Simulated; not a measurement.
# C₄H₆AlFO₂: a spread of methods and bases, part 2 of 2

Gaussian basis; the settings change from run to run.

### 7 CAM-B3LYP/def2-TZVPP

Set apart from the defaults: D3(BJ) with three-body dispersion.

in.yaml reads:

```yaml
crystal:
  periodic: [false, false, false]
  atoms:
    - {symbol: C, position_ang: [0.455817, -2.427437, -0.604423]}
    - {symbol: Al, position_ang: [0.681214, -0.792260, 0.405943]}
    - {symbol: F, position_ang: [1.765635, -0.723527, 1.662024]}
    - {symbol: O, position_ang: [1.038111, 0.664188, -0.653905]}
    - {symbol: C, position_ang: [0.407683, 1.761972, -0.632937]}
    - {symbol: C, position_ang: [-0.738108, 2.024982, 0.107649]}
    - {symbol: C, position_ang: [-1.327441, 1.050517, 0.903634]}
    - {symbol: O, position_ang: [-0.900710, -0.130785, 1.063126]}
    - {symbol: H, position_ang: [0.120348, -3.248905, 0.035556]}
    - {symbol: H, position_ang: [-0.279808, -2.317909, -1.406696]}
    - {symbol: H, position_ang: [1.395793, -2.745635, -1.064847]}
    - {symbol: H, position_ang: [0.812015, 2.554124, -1.270814]}
    - {symbol: H, position_ang: [-1.194885, 3.002093, 0.044255]}
    - {symbol: H, position_ang: [-2.248462, 1.299281, 1.440034]}
basis:
  gaussian: {orbitals: def2-TZVPP}
hamiltonian: {xc: {name: CAM-B3LYP}, dispersion: d3bjatm}
output: {forces: true}
```

Command:

```console
$ dft run in.yaml --threads 4 --pin off --events-out ev --progress --plain --max-ram 11315MiB
```

The log of the run (excerpt; [...] marks lines left out):

```text
Functional definition: CAM-B3LYP
  name "CAM-B3LYP"
  cite "Yanai, Tew & Handy, Chem. Phys. Lett. 393, 51 (2004) doi:10.1016/j.cplett.2004.06.011"
  cite "Iikura, Tsuneda, Yanai & Hirao, J. Chem. Phys. 115, 3540 (2001) doi:10.1063/1.1383587"
  cite "Becke, Phys. Rev. A 38, 3098 (1988) doi:10.1103/PhysRevA.38.3098"
  cite "Lee, Yang & Parr, Phys. Rev. B 37, 785 (1988) doi:10.1103/PhysRevB.37.785"
  cite "Vosko, Wilk & Nusair, Can. J. Phys. 58, 1200 (1980) doi:10.1139/p80-159"
[...]
  # Exact exchange under (alpha + beta erf(omega r))/r, Becke's under what is left of 1/r.
[...]
1820 factors; their error is unknown
441 factors; integrals over basis functions are off by at most 1.1e-5 eV
[...]
mean field -17659.26301058 eV, -648.9659457605 hartree, gradient 3.9e-5 eV, S^2 0.000000; 0 other end points of the search recorded, 0 dependent functions left out
[...]
Atom 4 at     0.407683     1.761972    -0.632937 Å, force    -0.037930     0.116588    -0.031442 eV/Å
Atom 5 at    -0.738108     2.024982     0.107649 Å, force     0.011679    -0.028007     0.000456 eV/Å
Atom 6 at    -1.327441     1.050517     0.903634 Å, force    -0.074833     0.102175     0.005322 eV/Å
Atom 7 at    -0.900710    -0.130785     1.063126 Å, force     0.085459     0.037076    -0.059074 eV/Å
Atom 8 at     0.120348    -3.248905     0.035556 Å, force     0.028592     0.066765    -0.061241 eV/Å
Atom 9 at    -0.279808    -2.317909    -1.406696 Å, force     0.063280    -0.010394     0.068902 eV/Å
Atom 10 at     1.395793    -2.745635    -1.064847 Å, force    -0.084616     0.022483     0.035817 eV/Å
Atom 11 at     0.812015     2.554124    -1.270814 Å, force    -0.034675    -0.086085     0.065795 eV/Å
Atom 12 at    -1.194885     3.002093     0.044255 Å, force     0.043260    -0.090613     0.006949 eV/Å
Atom 13 at    -2.248462     1.299281     1.440034 Å, force     0.096059    -0.032710    -0.051764 eV/Å
Dipole moment:    -0.615803     0.756020    -0.345318 e Å
```

Run time: 11 s. Hardware: 4 threads of Arm Neoverse V2, shared host; peak memory 1.6 GiB.

Largest force 0.127 eV/Å, dipole 4.97 D.

### 8 HF/cc-pVDZ

Set apart from the defaults: multiplicity 3.

Changes to in.yaml since step 7:

```diff
@@ -18,4 +18,5 @@
 basis:
-  gaussian: {orbitals: def2-TZVPP}
-hamiltonian: {xc: {name: CAM-B3LYP}, dispersion: d3bjatm}
+  gaussian: {orbitals: cc-pVDZ}
+magnetization: {spin_polarized: true, initial_magnetization: 2}
+hamiltonian: {xc: {name: HF}}
 output: {forces: true}
```

The command is unchanged.

The log of the run (excerpt; [...] marks lines left out):

```text
Functional definition: HF
  name "HF"
  cite "Fock, Z. Phys. 61, 126 (1930) doi:10.1007/BF01340294"
  parent pbe
[...]
1349 factors; integrals over basis functions are off by at most 9.4e-4 eV
[...]
mean field -17582.36337549 eV, -646.1399362952 hartree, gradient 1.0e-5 eV, S^2 2.021895; 0 other end points of the search recorded, 0 dependent functions left out
[...]
reference -17582.36337549 eV, -646.1399362952 hartree; 35, 33 occupied and 111, 113 virtual orbitals, 1349 factors
Total energy: -17582.36337549 eV, -646.1399362952 hartree
Atom 0 at     0.455817    -2.427437    -0.604423 Å, force    -0.017686    -0.291742    -0.152263 eV/Å
Atom 1 at     0.681214    -0.792260     0.405943 Å, force    -0.263814    -0.406897    -0.486758 eV/Å
Atom 2 at     1.765635    -0.723527     1.662024 Å, force     0.627605     0.058963     0.736537 eV/Å
[...]
Atom 4 at     0.407683     1.761972    -0.632937 Å, force     1.894510     1.888236    -2.159400 eV/Å
Atom 5 at    -0.738108     2.024982     0.107649 Å, force    -0.133250     0.206673    -0.055153 eV/Å
Atom 6 at    -1.327441     1.050517     0.903634 Å, force    -2.797987    -0.035377     1.997689 eV/Å
Atom 7 at    -0.900710    -0.130785     1.063126 Å, force     0.513484    -0.554794    -0.137688 eV/Å
Atom 8 at     0.120348    -3.248905     0.035556 Å, force    -0.023009    -0.036267     0.034139 eV/Å
Atom 9 at    -0.279808    -2.317909    -1.406696 Å, force    -0.038622     0.010342    -0.040146 eV/Å
Atom 10 at     1.395793    -2.745635    -1.064847 Å, force     0.047515    -0.007902    -0.027887 eV/Å
Atom 11 at     0.812015     2.554124    -1.270814 Å, force    -0.186643    -0.159923     0.222648 eV/Å
Atom 12 at    -1.194885     3.002093     0.044255 Å, force     0.008241     0.026012     0.021388 eV/Å
Atom 13 at    -2.248462     1.299281     1.440034 Å, force     0.273539     0.028612    -0.185587 eV/Å
Dipole moment:    -0.787514     1.046624    -0.404671 e Å
```

Run time: 2.3 s. Hardware: 4 threads of Arm Neoverse V2, shared host; peak memory 0.48 GiB.

Largest force 3.438 eV/Å, dipole 6.58 D, ⟨S²⟩ 2.022.

### 9 PBE-QIDH/def2-mTZVPP

Options: charge -1, multiplicity 2.

Changes to in.yaml since step 8:

```diff
@@ -18,5 +18,6 @@
 basis:
-  gaussian: {orbitals: cc-pVDZ}
-magnetization: {spin_polarized: true, initial_magnetization: 2}
-hamiltonian: {xc: {name: HF}}
+  gaussian: {orbitals: def2-mTZVPP}
+total_charge: -1
+magnetization: {spin_polarized: true, initial_magnetization: 1}
+hamiltonian: {xc: {name: PBE-QIDH}}
 output: {forces: true}
```

The command is unchanged.

The log of the run (excerpt; [...] marks lines left out):

```text
Functional definition: PBE-QIDH
  name "PBE-QIDH"
  cite "Brémond, Sancho-García, Pérez-Jiménez & Adamo, J. Chem. Phys. 141, 031101 (2014) doi:10.1063/1.4890314"
  cite "Perdew, Burke & Ernzerhof, Phys. Rev. Lett. 77, 3865 (1996) doi:10.1103/PhysRevLett.77.3865"
[...]
1827 factors; integrals over basis functions are off by at most 1.0e-3 eV
[...]
mean field -17629.35164498 eV, -647.8667233492 hartree, gradient 8.1e-6 eV, S^2 0.837070; 0 other end points of the search recorded, 0 dependent functions left out
12 core orbitals not correlated: weight in the atoms' cores, before any rotation towards them, 1.000 or more for the frozen orbitals, at most 0.000 for the correlated occupied ones
reference -17629.35165968 eV, -647.8667238894 hartree; 23, 22 occupied and 165, 166 virtual orbitals, 1827 factors
second order -37.83108768 eV of doubles, -0.00000000 eV of singles
[...]
Atom 4 at     0.407683     1.761972    -0.632937 Å, force    -1.620863     3.548235    -0.234986 eV/Å
Atom 5 at    -0.738108     2.024982     0.107649 Å, force     0.196685    -0.528270    -0.022406 eV/Å
Atom 6 at    -1.327441     1.050517     0.903634 Å, force    -1.663587     3.531284    -0.195688 eV/Å
Atom 7 at    -0.900710    -0.130785     1.063126 Å, force     1.759972    -3.975299     0.270202 eV/Å
Atom 8 at     0.120348    -3.248905     0.035556 Å, force     0.025855     0.035376    -0.089153 eV/Å
Atom 9 at    -0.279808    -2.317909    -1.406696 Å, force     0.108563     0.094247     0.169089 eV/Å
Atom 10 at     1.395793    -2.745635    -1.064847 Å, force    -0.096328    -0.014898     0.013799 eV/Å
Atom 11 at     0.812015     2.554124    -1.270814 Å, force    -0.053765    -0.057577     0.098490 eV/Å
Atom 12 at    -1.194885     3.002093     0.044255 Å, force     0.015046    -0.039222    -0.001124 eV/Å
Atom 13 at    -2.248462     1.299281     1.440034 Å, force     0.114717     0.011341    -0.051382 eV/Å
Dipole moment:    -0.096772    -0.181559    -0.193173 e Å
```

It took 28 s on 4 threads of Arm Neoverse V2, shared host; peak memory 1.2 GiB.

Largest force 4.356 eV/Å, ⟨S²⟩ 0.837.

### 10 r2SCAN/6-31G

Changes to in.yaml since step 9:

```diff
@@ -18,6 +18,4 @@
 basis:
-  gaussian: {orbitals: def2-mTZVPP}
-total_charge: -1
-magnetization: {spin_polarized: true, initial_magnetization: 1}
-hamiltonian: {xc: {name: PBE-QIDH}}
+  gaussian: {orbitals: 6-31G}
+hamiltonian: {xc: {name: r2SCAN}}
 output: {forces: true}
```

Same command.

The log of the run (excerpt; [...] marks lines left out):

```text
Functional definition: r2SCAN
  name "r2SCAN"
  cite "Furness, Kaplan, Ning, Perdew & Sun, J. Phys. Chem. Lett. 11, 8208 (2020) doi:10.1021/acs.jpclett.0c02405"
  cite "Furness, Kaplan, Ning, Perdew & Sun, J. Phys. Chem. Lett. 11, 9248 (2020) doi:10.1021/acs.jpclett.0c03077"
  parent r2scan
[...]
1066 factors; integrals over basis functions are off by at most 2.2e-4 eV
[...]
mean field -17647.82399095 eV, -648.5455695426 hartree, gradient 4.8e-5 eV, S^2 0.000000; 0 other end points of the search recorded, 0 dependent functions left out
[...]
reference -17647.82400585 eV, -648.5455700902 hartree; 34, 34 occupied and 54, 54 virtual orbitals, 1066 factors
Total energy: -17647.82400585 eV, -648.5455700902 hartree
Atom 0 at     0.455817    -2.427437    -0.604423 Å, force    -0.006678    -0.045155    -0.025077 eV/Å
[...]
Atom 4 at     0.407683     1.761972    -0.632937 Å, force    -0.537619     2.322714    -0.552538 eV/Å
Atom 5 at    -0.738108     2.024982     0.107649 Å, force    -0.159547     0.330018    -0.027099 eV/Å
Atom 6 at    -1.327441     1.050517     0.903634 Å, force    -1.462038     1.944346     0.270064 eV/Å
Atom 7 at    -0.900710    -0.130785     1.063126 Å, force     0.468314    -1.768460     0.285490 eV/Å
Atom 8 at     0.120348    -3.248905     0.035556 Å, force    -0.051854    -0.098741     0.087083 eV/Å
Atom 9 at    -0.279808    -2.317909    -1.406696 Å, force    -0.097588     0.019367    -0.104860 eV/Å
Atom 10 at     1.395793    -2.745635    -1.064847 Å, force     0.122736    -0.028931    -0.065004 eV/Å
Atom 11 at     0.812015     2.554124    -1.270814 Å, force    -0.007207    -0.003853     0.007822 eV/Å
Atom 12 at    -1.194885     3.002093     0.044255 Å, force    -0.027355     0.065235    -0.000632 eV/Å
Atom 13 at    -2.248462     1.299281     1.440034 Å, force     0.008229     0.002266    -0.007673 eV/Å
Dipole moment:    -0.673050     0.750398    -0.412364 e Å
```

It took 2.8 s on 4 threads of Arm Neoverse V2, shared host.

Largest force 2.448 eV/Å, dipole 5.23 D.

### 11 The runs in one table

```tsv
level	charge	multiplicity	geometry	functions	energy (eV)	time
PBE-QIDH/6-31++G**	0	1	scaled	192	-17632.564	8.5 s
revPBE0/def2-SVPD	0	1	shaken	221	-17642.105	5.5 s
SPW92/def2-mTZVPP	0	1	relaxed	200	-17548.387	1.2 s
r2SCANh/cc-pVTZ	0	1	relaxed	328	-17656.006	18 s
SPW92/def2-SVPD	0	1	relaxed	221	-17534.570	2.4 s
CAM-B3LYP/def2-TZVPP	0	1	relaxed	343	-17659.531	11 s
HF/cc-pVDZ	0	3	relaxed	146	-17582.363	2.3 s
PBE-QIDH/def2-mTZVPP	-1	2	relaxed	200	-17641.962	28 s
r2SCAN/6-31G	0	1	relaxed	88	-17647.824	2.8 s
```

### 12 Summary of results

What follows sums up all 2 parts.

```
                                         quantity                       value
                                             runs                           9
                                         quickest    SPW92/def2-mTZVPP, 1.2 s
                                          slowest  PBE-QIDH/def2-mTZVPP, 28 s
spread of total energies, same state and geometry                    125.0 eV
                  dipole, same state and geometry              4.75 to 5.23 D
```

**Reading.** PBE-QIDH/def2-mTZVPP took 22 times as long as SPW92/def2-mTZVPP. The jobs differ in tasks and options as well as level. The totals spread over 125 eV; they can't be compared across methods or bases. At the PBE0-D4/def2-TZVP geometry and in the same state, the sound runs without point charges leave forces up to 2.45 eV/Å (r2SCAN/6-31G), against 8.9 eV/Å where the atoms were moved. At that geometry and state the dipole changes by 10 % between the lowest and highest value.
